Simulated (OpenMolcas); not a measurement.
# Ag³⁺ among point charges: CASSCF and CASPT2 levels and susceptibility

How does a field of 6 point charges split the states of Ag³⁺, and what χT follows?

Method: state-averaged CASSCF and CASPT2, spin-orbit coupling by RASSI with atomic mean-field integrals. Code: OpenMolcas 26.06.

## 1. Starting point

| Property | Result |
| --- | --- |
| Species | Ag³⁺ (silver, Z = 47, 44 electrons) |
| Basis | ANO-RCC-VDZP [6s5p3d1f], 43 functions |
| Scalar Hamiltonian | DKH2, point nucleus |
| Inactive shells | 1s 2s 2p 3s 3p 3d 4s 4p |
| Active space | 8 electrons in 5 orbitals (4d) |
| Some configurations of this space | 4d⁸ |
| Orbitals | optimised for each spin and parity, averaged over all roots |

Outer shells as boxes (Hund's rule):

4d8
```
4d [↑↓][↑↓][↑↓][↑ ][↑ ]
```

The ion sits among 6 point charges of -1.7 e arranged as a trigonal antiprism (D3d), 2.09 Å from the ion, with a polar angle of 61.3° against the regular 54.74°.

Each step is its own input file, run in one work folder so that later steps find the files of earlier ones. Labels, J, g values, rates, χT and fits are worked out afterwards by a script from the matrices that RASSI stores. The input lists half of the charges; inversion (Group=XYZ) makes the rest.

## 2. GATEWAY and SEWARD: basis and integrals

a.inp reads:

```
&GATEWAY
Coord
1

Ag 0.0 0.0 0.0
Basis=ANO-RCC-VDZP
Group=XYZ
NoMove
AngMom=0.0 0.0 0.0
AMFI
XField
3 Angstrom 0
0.000000 1.833304 1.003543 -1.700000
1.587687 -0.916652 1.003543 -1.700000
1.587687 0.916652 -1.003543 -1.700000
&SEWARD
```

Launch:

```console
$ OMP_NUM_THREADS=1 MOLCAS_MEM=1689 MOLCAS_PROJECT=a pymolcas a.inp > a.log
```

Output:

```text
Basis set label: AG.ANO-RCC...6S5P3D1F.

      Electronic valence basis set:
      ------------------
      Associated Effective Charge  47.000000 au
      Associated Actual Charge     47.000000 au
      Nuclear Model: Point charge

      Shell  nPrim  nBasis  Cartesian Spherical Contaminant
         s      21       6        X
         p      18       5        X
         d      13       3                 X
         f       6       1                 X
                  Relativistic Douglas-Kroll-Hess integrals:
                    - DKH order of Hamiltonian: 2
                    - DKH order of Properties : 0
                  Atomic mean-field integrals
```

## 3. Reference wave functions, triplets of even parity, 10 roots

a.inp reads:

```
&RASSCF
FileOrb=start.orb
Symmetry=1
Spin=3
nActEl=8 0 0
Inactive=9 9
Ras2=5 0
CIRoot=10 10 1
SDav=10
CIMx=300
Iter=120 100
PrWF=0.3
OrbListing=Nothing
MaxOrb=0
>>> COPY $Project.JobIph JOB001
```

start.orb holds the contracted functions of the basis, ordered by shell, or the orbitals of the step before.

Output, shortened:

```text
[...]
      Number of active orbitals                  5
[...]
      Spin quantum number                      1.0
[...]
      Active orbitals                            5   0
[...]
      Number of CSFs                            10
      Number of root(s) required                10
[...]
      Convergence after  9 iterations
[...]
      Natural orbitals and occupation numbers for root  1
      sym 1:   1.993974   1.993974   2.000000   1.006026   1.006026
      Natural orbitals and occupation numbers for root  2
      sym 1:   1.499999   2.000000   1.500001   1.499999   1.500001
      Natural orbitals and occupation numbers for root  3
      sym 1:   1.707675   2.000000   1.292325   1.292325   1.707675
::    RASSCF root number  1 Total energy:  -5317.44261998
::    RASSCF root number  2 Total energy:  -5317.42410764
::    RASSCF root number  3 Total energy:  -5317.41638879
[...]
::    RASSCF root number  7 Total energy:  -5317.39890843
::    RASSCF root number  8 Total energy:  -5317.36045032
::    RASSCF root number  9 Total energy:  -5317.32919818
::    RASSCF root number 10 Total energy:  -5317.32919816
```

## 4. CASSCF: singlets of even parity, 15 roots

a.inp reads:

```
&RASSCF
FileOrb=start.orb
Symmetry=1
Spin=1
nActEl=8 0 0
Inactive=9 9
Ras2=5 0
CIRoot=15 15 1
SDav=15
CIMx=300
Iter=120 100
PrWF=0.3
OrbListing=Nothing
MaxOrb=0
>>> COPY $Project.JobIph JOB002
```

Output, shortened:

```text
[...]
      Number of active orbitals                  5
[...]
      Spin quantum number                      0.0
[...]
      Active orbitals                            5   0
[...]
      Number of CSFs                            15
      Number of root(s) required                15
[...]
      Convergence after  7 iterations
[...]
      Natural orbitals and occupation numbers for root  1
      sym 1:   1.918203   1.951931   1.995546   1.067176   1.067144
      Natural orbitals and occupation numbers for root  2
      sym 1:   1.999119   1.940937   1.925624   1.067150   1.067170
      Natural orbitals and occupation numbers for root  3
      sym 1:   1.801853   1.801854   1.838151   1.279072   1.279069
::    RASSCF root number  1 Total energy:  -5317.37333218
::    RASSCF root number  2 Total energy:  -5317.37333218
::    RASSCF root number  3 Total energy:  -5317.36308327
[...]
::    RASSCF root number 12 Total energy:  -5317.29655138
::    RASSCF root number 13 Total energy:  -5317.29655135
::    RASSCF root number 14 Total energy:  -5317.29144610
::    RASSCF root number 15 Total energy:  -5317.17580654
```

## 5. RASSI: spin-orbit coupling between the states

a.inp reads:

```
&RASSI
NrOfJobIphs=2 10 15
1 2 3 4 5 6 7 8 9 10
1 2 3 4 5 6 7 8 9 10 11 12 13 14 15
IphNames
JOB001
JOB002
EJob
SpinOrbit
DIPRint=1.0
SOCoupling=1000.0
Subsets=2
Property=9
'ANGMOM' 1 'ANGMOM' 2 'ANGMOM' 3 'MLTPL  1' 1 'MLTPL  1' 2 'MLTPL  1' 3
'AMFI' 1 'AMFI' 2 'AMFI' 3
SOProperty=3
'ANGMOM' 1 'ANGMOM' 2 'ANGMOM' 3
```

Output, shortened:

```text
SPIN-FREE ENERGIES:
  (Shifted by EMIN (a.u.) =      -5317.4426199763)
 SF State       Relative EMIN(au)   Rel lowest level(eV)    D:o, cm**(-1)      L_eff
     1             0.0000000000        0.0000000000              0.0000         3.0
     2             0.0185123358        0.5037463184           4062.9881         3.0
     3             0.0262311897        0.7137870346           5757.0807         3.0
     4             0.0262312063        0.7137874850           5757.0843         3.0
     5             0.0385806960        1.0498342204           8467.4840         2.9
     6             0.0385807148        1.0498347330           8467.4882         2.9
     7             0.0437115447        1.1894517273           9593.5752         3.0
    11             0.0692877956        1.8854169687          15206.9134         2.7
    12             0.0692877956        1.8854169687          15206.9134         2.7
    13             0.0795367046        2.1643039891          17456.2889         2.2
[...]
Eigenvalues of complex Hamiltonian:
   -----------------------------------
  (Shifted by EMIN (a.u.) =      -5317.4426199763)
 SO State       Relative EMIN(au)   Rel lowest level(eV)    D:o, cm**(-1)     J-value
     1            -0.0071211636        0.0000000000              0.0000         2.4
     2            -0.0071211626        0.0000000264              0.0002         2.4
     3            -0.0055038283        0.0440099348            354.9641         3.1
     4             0.0127218671        0.5399563744           4355.0419         3.0
     5             0.0127218813        0.5399567594           4355.0450         3.0
     6             0.0127577010        0.5409314629           4362.9065         2.6
     7             0.0177333178        0.6763248930           5454.9281         3.3
     8             0.0177333189        0.6763249244           5454.9284         3.3
     9             0.0255034340        0.8877605275           7160.2715         2.9
    10             0.0260492754        0.9026136283           7280.0699         2.5
    11             0.0260492832        0.9026138399           7280.0716         2.5
[...]
```

These steps: 4.4 s of run time, 1 thread of Arm Neoverse V2, shared host.

Spin-free states, with their symmetry labels:

| state | degeneracy | E (cm-1) | free-ion L (%) |
| --- | --- | --- | --- |
| 3A2 | 1 | 0 | F (97) |
| 3A1 | 1 | 4063 | F (100) |
| 3E | 2 | 5757 | F (98) |
| 3E | 2 | 8467 | F (96) |
| 3A2 | 1 | 9594 | F (98) |
| 1E | 2 | 15207 | D (73) |
| 1A1 | 1 | 17456 | D (90) |
| 3A2 | 1 | 18034 | P (95) |
| 1E | 2 | 20747 | D (82) |
| 1E | 2 | 22903 | G (69) |
| 1A1 | 1 | 23857 | G (97) |
| 1A2 | 1 | 24554 | G (100) |
| 3E | 2 | 24893 | P (94) |
| 1E | 2 | 28705 | G (93) |
| 1E | 2 | 32058 | G (92) |
| 1A1 | 1 | 33179 | G (93) |
| 1A1 | 1 | 58559 | S (97) |

With spin-orbit coupling:

| E (cm-1) | Degeneracy | Label | 2S+1 | g |
| --- | --- | --- | --- | --- |
| 0.0 | 2 | E | 3 | 0.00 0.00 7.16 |
| 355.0 | 1 | A1 | 3 |  |
| 4355 | 2 | E | 3 | 0.00 0.00 1.59 |
| 4363 | 1 | A2 | 3 |  |
| 5455 | 2 | E | 3 | 0.00 0.00 3.00 |
| 7160 | 1 | A1 | 3 |  |
| 7280 | 2 | E | 3 | 0.00 0.00 0.29 |
| 7580 | 1 | A1 | 3 |  |
| 7735 | 1 | A2 | 3 |  |
| 9697 | 1 | A2 | 3 |  |
| 10018 | 2 | E | 3 | 0.00 0.00 1.92 |
| 11495 | 2 | E | 3 | 0.00 0.00 0.09 |
| 12150 | 1 | A1 | 3 |  |
| 12292 | 2 | E | 3 | 0.00 0.00 0.06 |
| 17000 | 2 | E | 3 | 0.00 0.00 2.78 |
| 17680 | 1 | A1 | 3 |  |
| 20207 | 2 | E | 3 | 0.00 0.00 1.76 |
| 21407 | 2 | E | 1 | 0.00 0.00 1.08 |
| 21750 | 1 | A1 | 1 |  |
| 24712 | 2 | E | 1 | 0.00 0.00 4.88 |
| 25529 | 1 | A1 | 1 |  |
| 26280 | 1 | A2 | 1 |  |
| 26733 | 2 | E | 3 | 0.00 0.00 0.40 |
| 27433 | 1 | A1 | 3 |  |

Principal g values are given for doublets only; a zero marks a field direction without first-order Zeeman splitting.

Powder χT (cm³ K/mol): 1.61 at 2 K, 1.62 at 5 K, 1.64 at 10 K, 1.68 at 20 K, 1.78 at 50 K, 1.96 at 100 K, 2.10 at 150 K, 2.20 at 200 K, 2.26 at 250 K, 2.31 at 300 K.

## 6. CASPT2: IPEA 0.25, imaginary shift 0.1 (closed shells correlated: 4s 4p)

a.inp reads:

```
>>> COPY JOB001 $Project.JobIph
&CASPT2
Multistate=10 1 2 3 4 5 6 7 8 9 10
NoMult
Frozen=8 6
IPEA=0.25
Imaginary=0.1
MaxIter=60
WThr=0.0 0.3 0.05
PrWF=0.5
NoMix
>>> COPY JOB002 $Project.JobIph
&CASPT2
Multistate=15 1 2 3 4 5 6 7 8 9 10 11 12 13 14 15
NoMult
Frozen=8 6
IPEA=0.25
Imaginary=0.1
MaxIter=60
WThr=0.0 0.3 0.05
PrWF=0.5
NoMix
```

Launch:

```console
$ OMP_NUM_THREADS=1 MOLCAS_MEM=1689 MOLCAS_PROJECT=a pymolcas a.inp > a.log
```

Output, shortened:

```text
[...]
      Active orbitals                            5   0
[...]
      E2 (Variational):          -0.2886734953
      Total energy:           -5317.7312934716
[...]
::    CASPT2 Root  1     Total energy:  -5317.73129347
::    CASPT2 Root  2     Total energy:  -5317.71351593
[...]
::    CASPT2 Root 12     Total energy:  -5317.58928976
::    CASPT2 Root 13     Total energy:  -5317.58916811
::    CASPT2 Root 14     Total energy:  -5317.58443830
::    CASPT2 Root 15     Total energy:  -5317.49279849
```

This run: 1.4 s of run time, 1 thread of Arm Neoverse V2, shared host.

SS-CASPT2: lowest energy less the reference's lowest, -0.2887 hartree; reference weights 0.945 to 0.952.

Spin-free states, with their symmetry labels:

| state | degeneracy | E (cm-1) | free-ion L (%) |
| --- | --- | --- | --- |
| 3A2 | 1 | 0 | F (97) |
| 3A1 | 1 | 3902 | F (100) |
| 3E | 2 | 5642 | F (98) |
| 3E | 2 | 8775 | F (96) |
| 3A2 | 1 | 10242 | F (98) |
| 1E | 2 | 13218 | D (73) |
| 1A1 | 1 | 15042 | D (90) |
| 3A2 | 1 | 16345 | P (95) |
| 1E | 2 | 18670 | D (82) |
| 1E | 2 | 21492 | G (69) |
| 1A1 | 1 | 22073 | G (97) |
| 1A2 | 1 | 22963 | G (100) |
| 3E | 2 | 23704 | P (94) |
| 1E | 2 | 27258 | G (93) |
| 1E | 2 | 31180 | G (92) |
| 1A1 | 1 | 32231 | G (93) |
| 1A1 | 1 | 52344 | S (97) |

With spin-orbit coupling:

```
E (cm-1)  Degeneracy  Label  2S+1               g
       0           2      E     3  0.00 0.00 7.21
     360           1     A1     3                
    4300           2      E     3  0.00 0.00 1.49
    4320           1     A2     3                
    5480           2      E     3  0.00 0.00 3.23
    7230           2      E     3  0.00 0.00 0.34
    7350           1     A1     3                
    7680           1     A2     3                
    7740           1     A1     3                
    9930           1     A2     3                
   10180           2      E     3  0.00 0.00 1.75
   11300           2      E     3  0.00 0.00 0.19
   12040           1     A1     3                
   12600           2      E     3  0.00 0.00 0.10
   15770           2      E     3  0.00 0.00 2.59
   16280           1     A1     3                
   18620           2      E     3  0.00 0.00 2.18
   19720           2      E     1  0.00 0.00 1.27
   19860           1     A1     3                
   23350           2      E     1  0.00 0.00 4.70
   23830           1     A1     1                
   24750           1     A2     1                
   25530           2      E     3  0.00 0.00 0.15
   26130           1     A1     3
```

Powder χT (cm³ K/mol): 1.63 at 2 K, 1.64 at 5 K, 1.66 at 10 K, 1.70 at 20 K, 1.80 at 50 K, 1.97 at 100 K, 2.11 at 150 K, 2.21 at 200 K, 2.28 at 250 K, 2.33 at 300 K.

## 7. The methods side by side

A. CASSCF
B. SS-CASPT2, IPEA 0.25, imaginary shift 0.1 (closed shells correlated: 4s 4p)

| method | ground state | first state of that spin (cm-1) | first gap with spin-orbit (cm-1) | χT at 300 K |
| --- | --- | --- | --- | --- |
| A | 3A2 | 3A1 4063 | 355.0 | 2.31 |
| B | 3A2 | 3A1 3902 | 360.5 | 2.33 |

## 8. Results

| quantity | value |
| --- | --- |
| method | SS-CASPT2, IPEA 0.25, imaginary shift 0.1 (closed shells correlated: 4s 4p) |
| spin-free ground state | 3A2, 1-fold in its orbital part |
| first state of the same spin within the active space | 3A1 at 3900 cm⁻¹ |
| lowest level | 2-fold E, g = 0.00, 0.00, 7.21 |
| next level | 360.5 cm⁻¹ |
| χT at 300 K | 2.33 cm³ K/mol |
| effective moment at 300 K | 4.31 μB |

Cost by method:

| method | time of its own steps | time with the reference |
| --- | --- | --- |
| A. CASSCF | 4.4 s | 4.4 s |
| B. SS-CASPT2, IPEA 0.25, imaginary shift 0.1, +4s 4p | 1.4 s | 5.8 s |

Times are of one thread on a shared host.

**Reading.** The spin-free ground state (3A2) comes to 97 % from free-ion F terms and keeps the highest spin of the shell. χT at 300 K is 2.33, against 1.00 cm³ K/mol for the spin alone, so orbital moment adds to it. CASPT2 does not keep the components of a term degenerate, and the means are used. The field of point charges can differ much from that of real complexes. Point charges carry no covalency, so the field is a model and not that of real ligands.
